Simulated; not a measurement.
**Molecular dynamics of Li3V3Cr3W2O16**

input.yaml

```yaml
accuracy: low
crystal:
  lattice:
    - [5.290636, -3.051296, 0.0]
    - [5.290636, 3.051296, 0.0]
    - [-0.015457, 0.0, 9.910496]
  atoms:
    - { symbol: Li, position: [0.334323, 0.334323, 0.097069] }
    - { symbol: Li, position: [0.999616, 0.999616, 0.006881] }
    - { symbol: Li, position: [0.998241, 0.998241, 0.50802] }
    - { symbol: V, position: [0.169321, 0.169321, 0.787053], spin: 1.5 }
    - { symbol: V, position: [0.832922, 0.338926, 0.287185], spin: 1.5 }
    - { symbol: V, position: [0.338926, 0.832922, 0.287185], spin: 1.5 }
    - { symbol: Cr, position: [0.661074, 0.172237, 0.786376], spin: 1.5 }
    - { symbol: Cr, position: [0.172237, 0.661074, 0.786376], spin: 1.5 }
    - { symbol: Cr, position: [0.830632, 0.830632, 0.285229], spin: 1.5 }
    - { symbol: W, position: [0.333706, 0.333706, 0.513594] }
    - { symbol: W, position: [0.667608, 0.667608, 0.013046] }
    - { symbol: O, position: [0.661217, 0.167776, 0.404756] }
    - { symbol: O, position: [0.480927, 0.480927, 0.659493] }
    - { symbol: O, position: [0.333027, 0.333027, 0.89169] }
    - { symbol: O, position: [0.000228, 0.000228, 0.693832] }
    - { symbol: O, position: [0.00023, 0.00023, 0.19155] }
    - { symbol: O, position: [0.167776, 0.661217, 0.404756] }
    - { symbol: O, position: [0.481942, 0.041349, 0.654681] }
    - { symbol: O, position: [0.041349, 0.481942, 0.654681] }
    - { symbol: O, position: [0.829266, 0.829266, 0.905083] }
    - { symbol: O, position: [0.166394, 0.166394, 0.407046] }
    - { symbol: O, position: [0.963114, 0.521758, 0.156925] }
    - { symbol: O, position: [0.521758, 0.963114, 0.156925] }
    - { symbol: O, position: [0.66625, 0.66625, 0.392769] }
    - { symbol: O, position: [0.829844, 0.333397, 0.90463] }
    - { symbol: O, position: [0.522442, 0.522442, 0.150943] }
    - { symbol: O, position: [0.333397, 0.829844, 0.90463] }
magnetization:
  spin_polarized: true
basis:
  ecutwfc: 420.0
kpoints:
  mp_grid: { grid: [2, 2, 1] }
hamiltonian:
  xc: pbe
scf:
  occupations: { method: fermi_dirac, width: 0.05 }
  lower_state_search: "off"
md:
  timestep: 1
  n_steps: 80
  ensemble: nvt_langevin
  temperature: 1500.0
  initial_velocities: maxwell_boltzmann
  seed: 902602
  friction: 0.005
```

Run as:

```bash
$ dft run input.yaml --threads 2 --pin off --max-ram 5120MiB --backend cpu --events-out ev --progress --plain --runs-dir out
```

It starts from an unrelaxed structure (largest force component 2.09 eV/Å).

Output, in part (one step line in 3):

```
md step     0: t =     0.00 fs  T =  1444.4 K  F+E_penalty+E_count = -49347.09708509 eV  E_kin = 5.041140 eV  (36 SCF iters)
md step     3: t =     3.00 fs  T =  1324.4 K  F+E_penalty+E_count = -49347.10924848 eV  E_kin = 4.622055 eV  (18 SCF iters)
md step     6: t =     6.00 fs  T =  1328.1 K  F+E_penalty+E_count = -49346.97505321 eV  E_kin = 4.635239 eV  (18 SCF iters)
md step     9: t =     9.00 fs  T =  1284.4 K  F+E_penalty+E_count = -49346.65369564 eV  E_kin = 4.482578 eV  (19 SCF iters)
md step    12: t =    12.00 fs  T =  1083.9 K  F+E_penalty+E_count = -49346.13907974 eV  E_kin = 3.782851 eV  (20 SCF iters)
md step    15: t =    15.00 fs  T =   840.2 K  F+E_penalty+E_count = -49345.54424185 eV  E_kin = 2.932322 eV  (20 SCF iters)
md step    18: t =    18.00 fs  T =   736.6 K  F+E_penalty+E_count = -49345.00384865 eV  E_kin = 2.570598 eV  (18 SCF iters)
md step    21: t =    21.00 fs  T =   683.7 K  F+E_penalty+E_count = -49344.61698732 eV  E_kin = 2.386219 eV  (18 SCF iters)
md step    24: t =    24.00 fs  T =   652.0 K  F+E_penalty+E_count = -49344.55517965 eV  E_kin = 2.275494 eV  (18 SCF iters)
md step    27: t =    27.00 fs  T =   759.7 K  F+E_penalty+E_count = -49344.86737944 eV  E_kin = 2.651526 eV  (18 SCF iters)
md step    30: t =    30.00 fs  T =   870.1 K  F+E_penalty+E_count = -49345.26564409 eV  E_kin = 3.036664 eV  (19 SCF iters)
md step    33: t =    33.00 fs  T =   920.2 K  F+E_penalty+E_count = -49345.55153699 eV  E_kin = 3.211420 eV  (18 SCF iters)
md step    36: t =    36.00 fs  T =  1000.6 K  F+E_penalty+E_count = -49345.68102368 eV  E_kin = 3.492146 eV  (15 SCF iters)
md step    39: t =    39.00 fs  T =   967.9 K  F+E_penalty+E_count = -49345.63114088 eV  E_kin = 3.377932 eV  (17 SCF iters)
md step    42: t =    42.00 fs  T =   992.4 K  F+E_penalty+E_count = -49345.49617063 eV  E_kin = 3.463385 eV  (17 SCF iters)
md step    45: t =    45.00 fs  T =  1095.9 K  F+E_penalty+E_count = -49345.40713012 eV  E_kin = 3.824833 eV  (19 SCF iters)
md step    48: t =    48.00 fs  T =  1096.0 K  F+E_penalty+E_count = -49345.31924345 eV  E_kin = 3.824923 eV  (18 SCF iters)
md step    51: t =    51.00 fs  T =  1051.2 K  F+E_penalty+E_count = -49345.20997408 eV  E_kin = 3.668874 eV  (20 SCF iters)
md step    54: t =    54.00 fs  T =  1023.9 K  F+E_penalty+E_count = -49345.07307504 eV  E_kin = 3.573517 eV  (18 SCF iters)
md step    57: t =    57.00 fs  T =  1011.6 K  F+E_penalty+E_count = -49344.92280669 eV  E_kin = 3.530614 eV  (17 SCF iters)
md step    60: t =    60.00 fs  T =  1037.7 K  F+E_penalty+E_count = -49344.88482978 eV  E_kin = 3.621430 eV  (18 SCF iters)
md step    63: t =    63.00 fs  T =  1034.0 K  F+E_penalty+E_count = -49344.93244286 eV  E_kin = 3.608651 eV  (19 SCF iters)
md step    66: t =    66.00 fs  T =  1005.9 K  F+E_penalty+E_count = -49345.05097930 eV  E_kin = 3.510673 eV  (19 SCF iters)
md step    69: t =    69.00 fs  T =  1028.9 K  F+E_penalty+E_count = -49345.16352710 eV  E_kin = 3.590969 eV  (19 SCF iters)
md step    72: t =    72.00 fs  T =   997.9 K  F+E_penalty+E_count = -49345.20880768 eV  E_kin = 3.482704 eV  (20 SCF iters)
md step    75: t =    75.00 fs  T =  1017.9 K  F+E_penalty+E_count = -49345.13212513 eV  E_kin = 3.552541 eV  (20 SCF iters)
md step    78: t =    78.00 fs  T =   924.5 K  F+E_penalty+E_count = -49345.07985616 eV  E_kin = 3.226383 eV  (19 SCF iters)
md step    80: t =    80.00 fs  T =  1007.0 K  F+E_penalty+E_count = -49345.14970846 eV  E_kin = 3.514344 eV  (18 SCF iters)
```

The run went to its last step. The mean temperature of the second half is 32 % below the set value. A run of 0.08 ps of so small a system gives no equilibrium averages. No Hubbard correction was used and the magnetic state wasn't searched. Limits of this set-up: coarse k mesh, a small cell, in which the defect meets its images, a typed lattice constant that wasn't relaxed here, low accuracy level.

Mean squared displacements from the first frame to the last, about the centre of mass: Li 0.13 Å², V 0.19 Å², Cr 0.07 Å², W 0.01 Å², O 0.08 Å².

Last frame:

```xyz
27
Lattice="5.2906 -3.0513 0.0000 5.2906 3.0513 0.0000 -0.0155 0.0000 9.9105" Properties=species:S:1:pos:R:3
Li 3.492 0.140 0.925
Li 10.577 -0.003 0.056
Li 10.565 0.444 5.536
V 2.052 0.636 7.553
V 6.070 -1.438 2.962
V 6.034 1.450 2.872
Cr 4.264 -1.464 7.773
Cr 4.743 1.418 7.763
Cr 8.742 -0.015 3.136
W 3.577 -0.081 5.133
W 7.130 0.080 0.104
O 4.304 -1.621 4.241
O 4.922 -0.240 6.638
O 3.517 0.007 8.587
O 0.248 0.058 7.274
O 0.117 0.036 2.169
O 4.322 1.455 4.082
O 2.821 -1.367 6.547
O 3.143 1.537 6.575
O 8.753 0.194 9.048
O 1.742 0.083 4.368
O 7.694 -1.248 1.843
O 7.734 1.236 1.469
O 6.933 0.230 3.765
O 6.330 -1.531 9.203
O 5.402 0.028 1.532
O 6.133 1.200 9.230
```

Run time: 21 min on 2 threads of Arm Neoverse V2 (shared host), peak memory 1.1 GiB.
